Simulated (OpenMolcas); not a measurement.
# Fe³⁺ among point charges: CASSCF and CASPT2 levels and susceptibility

Aim: the splitting of the states of Fe³⁺ in the field of 5 point charges, its lowest levels with spin-orbit coupling and its magnetic susceptibility.

The numbers are computed with OpenMolcas 26.06 (state-averaged CASSCF and CASPT2, spin-orbit coupling by RASSI with atomic mean-field integrals), except any that are marked as measured or tabulated.

## Step 1: The atom as given

```
Species                           : Fe³⁺ (iron, Z = 26, 23 electrons)
Basis                             : ANO-RCC-VDZP [5s4p2d1f], 34 functions
Scalar Hamiltonian                : DKH2, point nucleus
Inactive shells                   : 1s 2s 2p 3s 3p
Active space                      : 5 electrons in 5 orbitals (3d)
Some configurations of this space : 3d5
Orbitals                          : optimised for each spin and parity, averaged over all roots
```

Outer shells as boxes (Hund's rule):

3d5
```
3d [↑ ][↑ ][↑ ][↑ ][↑ ]
```

The ion sits among 5 point charges of -1.5 e arranged as a square pyramid (C4v), 2.05 Å from the ion, with the axial distance 2.029 Å.

Each step is its own input file, run in one work folder so that later steps find the files of earlier ones. Labels, J, g values, rates, χT and fits are worked out afterwards by a script from the matrices that RASSI stores.

## Step 2: Basis and integrals

Input file a.inp:

```
&GATEWAY
Coord
1

Fe 0.0 0.0 0.0
Basis=ANO-RCC-VDZP
Group=NoSym
NoMove
AngMom=0.0 0.0 0.0
AMFI
XField
5 Angstrom 0
2.050000 0.000000 0.000000 -1.500000
0.000000 2.050000 0.000000 -1.500000
-2.050000 0.000000 0.000000 -1.500000
0.000000 -2.050000 0.000000 -1.500000
0.000000 0.000000 2.029500 -1.500000
&SEWARD
```

Started as:

```console
$ OMP_NUM_THREADS=1 MOLCAS_MEM=1689 MOLCAS_PROJECT=a pymolcas a.inp > a.log
```

The program printed:

```text
Basis set label: FE.ANO-RCC...5S4P2D1F.

      Electronic valence basis set:
      ------------------
      Associated Effective Charge  26.000000 au
      Associated Actual Charge     26.000000 au
      Nuclear Model: Point charge

      Shell  nPrim  nBasis  Cartesian Spherical Contaminant
         s      21       5        X
         p      15       4        X
         d      10       2                 X
         f       6       1                 X
                  Relativistic Douglas-Kroll-Hess integrals:
                    - DKH order of Hamiltonian: 2
                    - DKH order of Properties : 0
                  Atomic mean-field integrals
```

## Step 3: Reference wave functions, sextets, 1 root

Input file a.inp:

```
&RASSCF
FileOrb=start.orb
Symmetry=1
Spin=6
nActEl=5 0 0
Inactive=9
Ras2=5
CIRoot=1 1 1
SDav=1
CIMx=300
Iter=120 100
PrWF=0.3
OrbListing=Nothing
MaxOrb=0
>>> COPY $Project.JobIph JOB001
```

start.orb holds the contracted functions of the basis, ordered by shell, or the orbitals of the step before.

The program printed (excerpt; [...] marks lines left out):

```text
[...]
      Number of active orbitals                  5
[...]
      Spin quantum number                      2.5
[...]
      Active orbitals                            5
[...]
      Number of CSFs                             1
      Number of root(s) required                 1
[...]
      Convergence after  9 iterations
[...]
      Natural orbitals and occupation numbers for root  1
      sym 1:   1.000000   1.000000   1.000000   1.000000   1.000000
::    RASSCF root number  1 Total energy:  -1275.30704679
```

## Step 4: Reference wave functions, quartets, 24 roots

Input file a.inp:

```
&RASSCF
FileOrb=start.orb
Symmetry=1
Spin=4
nActEl=5 0 0
Inactive=9
Ras2=5
CIRoot=24 24 1
SDav=24
CIMx=300
Iter=120 100
PrWF=0.3
OrbListing=Nothing
MaxOrb=0
>>> COPY $Project.JobIph JOB002
```

The program printed (excerpt; [...] marks lines left out):

```text
[...]
      Number of active orbitals                  5
[...]
      Spin quantum number                      1.5
[...]
      Active orbitals                            5
[...]
      Number of CSFs                            24
      Number of root(s) required                24
[...]
      Convergence after  9 iterations
[...]
      Natural orbitals and occupation numbers for root  1
      sym 1:   0.958404   1.382071   1.024706   1.017423   0.617396
      Natural orbitals and occupation numbers for root  2
      sym 1:   1.024706   1.017423   0.958404   1.382071   0.617396
      Natural orbitals and occupation numbers for root  3
      sym 1:   1.000000   1.000000   1.174660   1.000000   0.825340
::    RASSCF root number  1 Total energy:  -1275.14080050
::    RASSCF root number  2 Total energy:  -1275.14080050
::    RASSCF root number  3 Total energy:  -1275.13935074
[...]
::    RASSCF root number 21 Total energy:  -1275.02209127
::    RASSCF root number 22 Total energy:  -1275.01763184
::    RASSCF root number 23 Total energy:  -1275.01763184
::    RASSCF root number 24 Total energy:  -1275.01614528
```

## Step 5: CASSCF: doublets, 75 roots

Input file a.inp:

```
&RASSCF
FileOrb=start.orb
Symmetry=1
Spin=2
nActEl=5 0 0
Inactive=9
Ras2=5
CIRoot=75 75 1
SDav=75
CIMx=300
Iter=120 100
PrWF=0.3
OrbListing=Nothing
MaxOrb=0
>>> COPY $Project.JobIph JOB003
```

The program printed (excerpt; [...] marks lines left out):

```text
[...]
      Number of active orbitals                  5
[...]
      Spin quantum number                      0.5
[...]
      Active orbitals                            5
[...]
      Number of CSFs                            75
      Number of root(s) required                75
[...]
      Convergence after  7 iterations
[...]
      Natural orbitals and occupation numbers for root  1
      sym 1:   1.068441   1.285764   0.733757   1.285764   0.626274
      Natural orbitals and occupation numbers for root  2
      sym 1:   1.145576   1.119064   0.893403   1.226361   0.615596
      Natural orbitals and occupation numbers for root  3
      sym 1:   1.145576   1.226361   0.615596   1.119064   0.893403
::    RASSCF root number  1 Total energy:  -1275.06918641
::    RASSCF root number  2 Total energy:  -1275.06860048
::    RASSCF root number  3 Total energy:  -1275.06860048
[...]
::    RASSCF root number 27 Total energy:  -1275.01793672
::    RASSCF root number 28 Total energy:  -1275.01793672
::    RASSCF root number 29 Total energy:  -1275.01698248
::    RASSCF root number 30 Total energy:  -1275.01614802
```

## Step 6: RASSI: spin-orbit coupling between the states

Input file a.inp:

```
&RASSI
NrOfJobIphs=3 1 24 75
1
1 2 3 4 5 6 7 8 9 10 11 12 13 14 15 16 17 18 19 20 21 22 23 24
1 2 3 4 5 6 7 8 9 10 11 12 13 14 15 16 17 18 19 20 21 22 23 24 25 26 27
28 29 30 31 32 33 34 35 36 37 38 39 40 41 42 43 44 45 46 47 48 49 50 51
52 53 54 55 56 57 58 59 60 61 62 63 64 65 66 67 68 69 70 71 72 73 74 75
IphNames
JOB001
JOB002
JOB003
EJob
SpinOrbit
DIPRint=1.0
SOCoupling=1000.0
Subsets=2
Property=9
'ANGMOM' 1 'ANGMOM' 2 'ANGMOM' 3 'MLTPL  1' 1 'MLTPL  1' 2 'MLTPL  1' 3
'AMFI' 1 'AMFI' 2 'AMFI' 3
SOProperty=3
'ANGMOM' 1 'ANGMOM' 2 'ANGMOM' 3
```

The program printed (excerpt; [...] marks lines left out):

```text
SPIN-FREE ENERGIES:
  (Shifted by EMIN (a.u.) =      -1275.3070467915)
 SF State       Relative EMIN(au)   Rel lowest level(eV)    D:o, cm**(-1)      L_eff
     1             0.0000000000        0.0000000000              0.0000         0.0
     2             0.1662462869        4.5237919241          36486.8425         3.9
     3             0.1662462869        4.5237919241          36486.8425         3.9
     4             0.1676960531        4.5632420720          36805.0294         4.0
     5             0.1678827505        4.5683223674          36846.0048         3.8
     6             0.1683379458        4.5807088637          36945.9086         4.0
     7             0.1683379458        4.5807088637          36945.9086         4.0
     8             0.1685819863        4.5873495442          36999.4693         4.0
     9             0.1689501648        4.5973681917          37080.2751         4.0
    10             0.1708449331        4.6489274625          37496.1287         4.0
[...]
Eigenvalues of complex Hamiltonian:
   -----------------------------------
  (Shifted by EMIN (a.u.) =      -1275.3070467915)
 SO State       Relative EMIN(au)   Rel lowest level(eV)    D:o, cm**(-1)     J-value
     1            -0.0001326923        0.0000000000              0.0000         2.5
     2            -0.0001326923        0.0000000000              0.0000         2.5
     3            -0.0001321776        0.0000140064              0.1130         2.1
     4            -0.0001321776        0.0000140064              0.1130         2.1
     5            -0.0001311480        0.0000420231              0.3389         1.2
     6            -0.0001311480        0.0000420231              0.3389         1.2
     7             0.1658533336        4.5167098615          36429.7218         3.4
     8             0.1658533336        4.5167098615          36429.7218         3.4
     9             0.1660218287        4.5212948471          36466.7022         3.5
    10             0.1660218287        4.5212948471          36466.7022         3.5
    11             0.1660910912        4.5231795759          36481.9036         3.8
[...]
```

These steps: 25 s of run time, 1 thread, shared host.

States without spin-orbit coupling:

```csv
state,degeneracy,E (cm-1),free-ion L (%)
sextet,1,0,S (100)
quartet,2,36487,G (94)
quartet,1,36805,G (98)
quartet,1,36846,G (91)
quartet,2,36946,G (98)
quartet,1,36999,G (99)
quartet,1,37080,G (100)
quartet,1,37496,G (100)
quartet,2,41966,P (73)
quartet,1,43833,P (91)
quartet,1,45392,D (96)
quartet,1,45743,D (99)
quartet,1,46505,D (100)
quartet,2,46986,D (74)
doublet,1,52204,I (94)
doublet,2,52333,I (95)
doublet,1,52548,I (96)
doublet,1,52596,I (97)
doublet,1,52663,I (99)
doublet,2,52666,I (98)
doublet,1,52801,I (97)
doublet,1,52838,I (99)
doublet,2,52863,I (99)
doublet,1,52892,I (99)
```

With spin-orbit coupling:

```json
{"E (cm-1)": "0.0", "Degeneracy": "2", "2S+1": "6", "g": "2.00 6.01 6.01"}
{"E (cm-1)": "0.1", "Degeneracy": "2", "2S+1": "6", "g": "0.01 0.01 6.01"}
{"E (cm-1)": "0.3", "Degeneracy": "2", "2S+1": "6", "g": "0.01 0.01 10.01"}
{"E (cm-1)": "36430", "Degeneracy": "2", "2S+1": "4", "g": "1.32 2.67 2.67"}
{"E (cm-1)": "36467", "Degeneracy": "2", "2S+1": "4", "g": "2.03 2.03 2.14"}
{"E (cm-1)": "36482", "Degeneracy": "2", "2S+1": "4", "g": "1.85 1.85 5.21"}
{"E (cm-1)": "36499", "Degeneracy": "2", "2S+1": "4", "g": "1.37 1.37 8.50"}
{"E (cm-1)": "36778", "Degeneracy": "2", "2S+1": "4", "g": "0.06 0.06 3.49"}
{"E (cm-1)": "36798", "Degeneracy": "2", "2S+1": "4", "g": "0.90 2.94 2.94"}
{"E (cm-1)": "36837", "Degeneracy": "2", "2S+1": "4", "g": "0.01 0.01 5.57"}
{"E (cm-1)": "36861", "Degeneracy": "2", "2S+1": "4", "g": "1.89 3.55 3.55"}
{"E (cm-1)": "36937", "Degeneracy": "2", "2S+1": "4", "g": "0.69 3.16 3.16"}
{"E (cm-1)": "36942", "Degeneracy": "2", "2S+1": "4", "g": "0.91 2.31 2.31"}
{"E (cm-1)": "36954", "Degeneracy": "2", "2S+1": "4", "g": "3.54 3.54 3.91"}
{"E (cm-1)": "36963", "Degeneracy": "2", "2S+1": "4", "g": "2.32 2.32 5.42"}
{"E (cm-1)": "36998", "Degeneracy": "2", "2S+1": "4", "g": "3.00 3.60 3.60"}
{"E (cm-1)": "37024", "Degeneracy": "2", "2S+1": "4", "g": "0.06 0.06 8.39"}
{"E (cm-1)": "37076", "Degeneracy": "2", "2S+1": "4", "g": "1.97 4.62 4.62"}
{"E (cm-1)": "37086", "Degeneracy": "2", "2S+1": "4", "g": "0.01 0.01 6.03"}
{"E (cm-1)": "37489", "Degeneracy": "2", "2S+1": "4", "g": "0.00 0.00 6.30"}
{"E (cm-1)": "37507", "Degeneracy": "2", "2S+1": "4", "g": "2.12 3.79 3.79"}
{"E (cm-1)": "41517", "Degeneracy": "2", "2S+1": "4", "g": "0.82 0.82 4.07"}
{"E (cm-1)": "41722", "Degeneracy": "2", "2S+1": "4", "g": "0.08 0.43 0.43"}
{"E (cm-1)": "41965", "Degeneracy": "2", "2S+1": "4", "g": "0.05 0.05 3.87"}
```

The table of states holds 24 of 76 computed; the rest, higher up, is left out. Principal g values are given for doublets only; a zero marks a field direction without first-order Zeeman splitting.

Powder χT (cm³ K/mol): 4.38 at 2 K, 4.39 at 5 K, 4.39 at 10 K, 4.39 at 20 K, 4.39 at 50 K, 4.39 at 100 K, 4.39 at 150 K, 4.39 at 200 K, 4.39 at 250 K, 4.39 at 300 K.

(Part 1 of 2 ends here.)

Of two timed runs behind this, the shorter took 9 s of wall time and the longer 25 s, on one thread (processor not recorded).
